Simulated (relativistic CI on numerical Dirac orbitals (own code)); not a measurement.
# Ions with 52 electrons, Au²⁷⁺ to At³³⁺: levels along an isoelectronic sequence, part 2 of 2

How do the lowest levels of 52-electron ions move as Z rises from 79 to 85? Each ion is run with the same configurations.

Calculated with an in-house relativistic CI code, version 2; Dirac-Coulomb-Breit CI, KLI orbitals optimised for each configuration. Earlier steps stand in the parts before.

## Step 6: Bi³¹⁺ (Z = 83)

The run's settings:

```ini
atom Bi  Z=83  charge=31  electrons=52
nucleus A=209  rms_radius_fm=5.5211
hamiltonian dirac-coulomb  breit=on  qed=on  c_scale=1
orbitals kli  potential=per-configuration
slater_scale 1
correlation none
mixing on
configurations
  [Kr] 4d10 4f4 5s2
  [Kr] 4d10 4f6
  [Kr] 4d10 5s2 5p4
  [Kr] 4d10 4f 5s2 5p3
  [Kr] 4d10 4f5 5s
end
```

Main fields:

```text
{
  "status": "converged",
  "levels [i, E_cm, J2, conf, term, w_term, jj, w_jj, g, tau_s]": [
    [0, 0, 0, "4f6", "5D", 0.4452, "4f5/2^6", 0.826, "-", "-"],
    [1, 26918.817, 2, "4f6", "7F", 0.4966, "4f5/2^5 4f7/2", 0.8246, 1.495, 0.0009113],
    [2, 47485.312, 4, "4f6", "7F", 0.6703, "4f5/2^4 4f7/2^2", 0.5609, 1.458, 0.001444],
    [3, 62270.309, 6, "4f6", "7F", 0.7246, "4f5/2^4 4f7/2^2", 0.4522, 1.434, 0.003637],
    [4, 73234.187, 8, "4f6", "7F", 0.6997, "4f5/2^4 4f7/2^2", 0.4143, 1.416, 0.009923],
    [5, 76793.161, 12, "4f6", "7F", 0.287, "4f5/2^5 4f7/2", 0.6136, 1.25, "-"],
    [6, 78546.248, 0, "4f6", "7F", 0.5922, "4f5/2^4 4f7/2^2", 0.6456, "-", 0.000116],
    [7, 80197.67, 10, "4f6", "7F", 0.6012, "4f5/2^4 4f7/2^2", 0.4142, 1.39, 0.04948],
    [8, 102546.3, 12, "4f6", "5L", 0.2902, "4f5/2^4 4f7/2^2", 0.523, 1.027, 0.0009955],
    [9, 105874.05, 2, "4f6", "7F", 0.3787, "4f5/2^4 4f7/2^2", 0.4506, 1.393, 0.0001525],
    [10, 115959.01, 4, "4f6", "3F", 0.3318, "4f5/2^5 4f7/2", 0.4962, 0.8137, 0.0002174],
    [11, 122305.6, 6, "4f6", "5H", 0.2436, "4f5/2^5 4f7/2", 0.5228, 0.8929, 0.0002795],
    [12, 126390.54, 14, "4f6", "5L", 0.4802, "4f5/2^4 4f7/2^2", 0.8941, 1.002, 0.0007432],
    [13, 128003.65, 10, "4f6", "3I", 0.1861, "4f5/2^4 4f7/2^2", 0.4605, 1.025, 0.0003192],
    "... 26 more rows left out ..."
  ],
  "n_levels_all": 843,
  "total_energy [Ha]": -21040.870487,
  "configurations [conf, odd, states, E_av_cm, breit_Ha, qed_Ha, corr_Ha]": [
    ["4f4 5s2", 0, 1001, 3.314e+06, 25.7, 17.87, "-"],
    ["4f6", 0, 3003, 292018, 25.65, 17.82, "-"],
    ["5s2 5p4", 0, 15, 1.32284e+07, 25.84, 17.9, "-"],
    ["4f 5s2 5p3", 0, 280, 1.05925e+07, 25.8, 17.89, "-"],
    ["4f5 5s", 1, 4004, 1.75373e+06, 25.68, 17.84, "-"]
  ]
}
```

Wall time 0.77 s (1 thread, shared host).

## Step 7: Po³²⁺ (Z = 84)

Changes to the settings of step 6:

```diff
@@ -1,3 +1,3 @@
-atom Bi  Z=83  charge=31  electrons=52
-nucleus A=209  rms_radius_fm=5.5211
+atom Po  Z=84  charge=32  electrons=52
+nucleus A=209  rms_radius_fm=5.5628
 hamiltonian dirac-coulomb  breit=on  qed=on  c_scale=1
```

Main fields:

```text
{
  "status": "converged",
  "levels [i, E_cm, J2, conf, term, w_term, jj, w_jj, g]": [
    [0, 0, 0, "4f6", "5D", 0.4459, "4f5/2^6", 0.847, "-"],
    [1, 30802.828, 2, "4f6", "7F", 0.4739, "4f5/2^5 4f7/2", 0.842, 1.494],
    [2, 53694.973, 4, "4f6", "7F", 0.6479, "4f5/2^4 4f7/2^2", 0.5489, 1.452],
    [3, 69707.669, 6, "4f6", "7F", 0.6962, "4f5/2^4 4f7/2^2", 0.4496, 1.424],
    [4, 81356.61, 8, "4f6", "7F", 0.665, "4f5/2^4 4f7/2^2", 0.418, 1.404],
    [5, 82705.352, 12, "4f6", "5G", 0.2646, "4f5/2^5 4f7/2", 0.6831, 1.216],
    [6, 86202.848, 0, "4f6", "7F", 0.6016, "4f5/2^4 4f7/2^2", 0.6788, "-"],
    [7, 88390.222, 10, "4f6", "7F", 0.5589, "4f5/2^4 4f7/2^2", 0.4189, 1.375],
    [8, 110755.07, 12, "4f6", "5L", 0.2761, "4f5/2^4 4f7/2^2", 0.5833, 1.05],
    [9, 115322.85, 2, "4f6", "7F", 0.3874, "4f5/2^4 4f7/2^2", 0.4787, 1.381],
    [10, 123025.94, 4, "4f6", "3F", 0.3272, "4f5/2^5 4f7/2", 0.4934, 0.8422],
    [11, 129954.18, 6, "4f6", "3G", 0.2523, "4f5/2^5 4f7/2", 0.5225, 0.9077],
    [12, 135407.11, 14, "4f6", "5L", 0.4605, "4f5/2^4 4f7/2^2", 0.9056, 1.006],
    [13, 136893.69, 10, "4f6", "3I", 0.1971, "4f5/2^4 4f7/2^2", 0.4502, 1.023],
    "... 26 more rows left out ..."
  ],
  "n_levels_all": 843,
  "total_energy [Ha]": -21663.074975,
  "configurations [conf, odd, states, E_av_cm, breit_Ha, qed_Ha, corr_Ha]": [
    ["4f4 5s2", 0, 1001, 3.5681e+06, 26.82, 18.69, "-"],
    ["4f6", 0, 3003, 309411, 26.76, 18.64, "-"],
    ["5s2 5p4", 0, 15, 1.41258e+07, 26.96, 18.72, "-"],
    ["4f 5s2 5p3", 0, 280, 1.13252e+07, 26.92, 18.72, "-"],
    ["4f5 5s", 1, 4004, 1.88818e+06, 26.79, 18.67, "-"]
  ]
}
```

Wall time 0.56 s (1 thread, shared host).

## Step 8: At³³⁺ (Z = 85)

Changes to the settings of step 7:

```diff
@@ -1,3 +1,3 @@
-atom Po  Z=84  charge=32  electrons=52
-nucleus A=209  rms_radius_fm=5.5628
+atom At  Z=85  charge=33  electrons=52
+nucleus A=210  rms_radius_fm=5.5391
 hamiltonian dirac-coulomb  breit=on  qed=on  c_scale=1
```

Main fields:

```text
{
  "status": "converged",
  "levels [i, E_cm, J2, conf, term, w_term, jj, w_jj, g, tau_s]": [
    [0, 0, 0, "4f6", "5D", 0.4451, "4f5/2^6", 0.8651, "-", "-"],
    [1, 34995.711, 2, "4f6", "7F", 0.4528, "4f5/2^5 4f7/2", 0.8576, 1.494, 0.0004453],
    [2, 60326.555, 4, "4f6", "7F", 0.6251, "4f5/2^4 4f7/2^2", 0.5345, 1.445, 0.0008281],
    [3, 77568.657, 6, "4f6", "7F", 0.6655, "4f5/2^4 4f7/2^2", 0.4439, 1.412, 0.00246],
    [4, 88705.769, 12, "4f6", "5G", 0.2477, "4f5/2^5 4f7/2", 0.7406, 1.186, "-"],
    [5, 89888.293, 8, "4f6", "7F", 0.6278, "4f5/2^4 4f7/2^2", 0.4185, 1.39, 0.007518],
    [6, 94514.875, 0, "4f6", "7F", 0.6083, "4f5/2^4 4f7/2^2", 0.7088, "-", 7.256e-05],
    [7, 96932.485, 10, "4f6", "7F", 0.5154, "4f5/2^4 4f7/2^2", 0.4193, 1.358, 0.03226],
    [8, 119741.47, 12, "4f6", "7F", 0.2845, "4f5/2^4 4f7/2^2", 0.6373, 1.069, 0.0005355],
    [9, 125455.53, 2, "4f6", "7F", 0.3938, "4f5/2^4 4f7/2^2", 0.5067, 1.368, 0.0001025],
    [10, 130570.09, 4, "4f6", "3F", 0.3214, "4f5/2^5 4f7/2", 0.4864, 0.8695, 0.0001346],
    [11, 138123.94, 6, "4f6", "3G", 0.2591, "4f5/2^5 4f7/2", 0.5155, 0.923, 0.0001875],
    [12, 145005.78, 14, "4f6", "5L", 0.4425, "4f5/2^4 4f7/2^2", 0.9156, 1.009, 0.0004117],
    [13, 146385.67, 10, "4f6", "3I", 0.2067, "4f5/2^4 4f7/2^2", 0.4434, 1.022, 0.00022],
    "... 26 more rows left out ..."
  ],
  "n_levels_all": 843,
  "total_energy [Ha]": -22296.836549,
  "configurations [conf, odd, states, E_av_cm, breit_Ha, qed_Ha, corr_Ha]": [
    ["4f4 5s2", 0, 1001, 3.82771e+06, 27.97, 19.55, "-"],
    ["4f6", 0, 3003, 327786, 27.91, 19.49, "-"],
    ["5s2 5p4", 0, 15, 1.50434e+07, 28.12, 19.58, "-"],
    ["4f 5s2 5p3", 0, 280, 1.20745e+07, 28.08, 19.58, "-"],
    ["4f5 5s", 1, 4004, 2.0259e+06, 27.94, 19.52, "-"]
  ]
}
```

It took 0.45 s on 1 thread, shared host.

## Step 9: The sequence in one table

| ion | lowest level | LS (%) | jj (%) | excitation 1 (cm⁻¹) | excitation 2 (cm⁻¹) | excitation 3 (cm⁻¹) |
| --- | --- | --- | --- | --- | --- | --- |
| Au²⁷⁺ | 4f6 [4f5/2^6] J=0 | 42 | 71 | 14409.1 | 27001 | 37162 |
| Hg²⁸⁺ | 4f6 [4f5/2^6] J=0 | 43 | 74 | 17087.9 | 31460 | 42712 |
| Tl²⁹⁺ | 4f6 [4f5/2^6] J=0 | 44 | 77 | 20064 | 36362 | 48755 |
| Pb³⁰⁺ | 4f6 [4f5/2^6] J=0 | 44 | 80 | 23340 | 41706 | 55280 |
| Bi³¹⁺ | 4f6 [4f5/2^6] J=0 | 45 | 83 | 26919 | 47485 | 62270 |
| Po³²⁺ | 4f6 [4f5/2^6] J=0 | 45 | 85 | 30803 | 53695 | 69708 |
| At³³⁺ | 4f6 [4f5/2^6] J=0 | 45 | 87 | 34996 | 60327 | 77569 |

Levels followed by label (cm⁻¹):

| Z | 4f6 7F2 | 4f6 7F3 | 4f6 7F4 |
| --- | --- | --- | --- |
| 79 | 27001 | 37162 | 45373 |
| 80 | 31460 | 42712 | 51601 |
| 81 | 36362 | 48755 | 58332 |
| 82 | 41706 | 55280 | 65551 |
| 83 | 47485 | 62270 | 73234 |
| 84 | 53695 | 69708 | 81357 |
| 85 | 60327 | 77569 | 89888 |

## Step 10: Summary of results

This closing draws on all 2 parts.

```
                        quantity              value
         lowest level, first ion  4f6 [4f5/2^6] J=0
          lowest level, last ion  4f6 [4f5/2^6] J=0
     changes of the lowest level               none
mean jj purity of the low levels         50 to 62 %
```

**Reading.** The lowest level stays 4f6 [4f5/2^6] J=0 throughout. The low levels move towards jj coupling (LS purity 65 to 52 %). Only the listed configurations are in the model, so lower levels can be missing. NIST names the ground level of Au²⁷⁺ 7F0. NIST names the ground level of Hg²⁸⁺ 7F0.
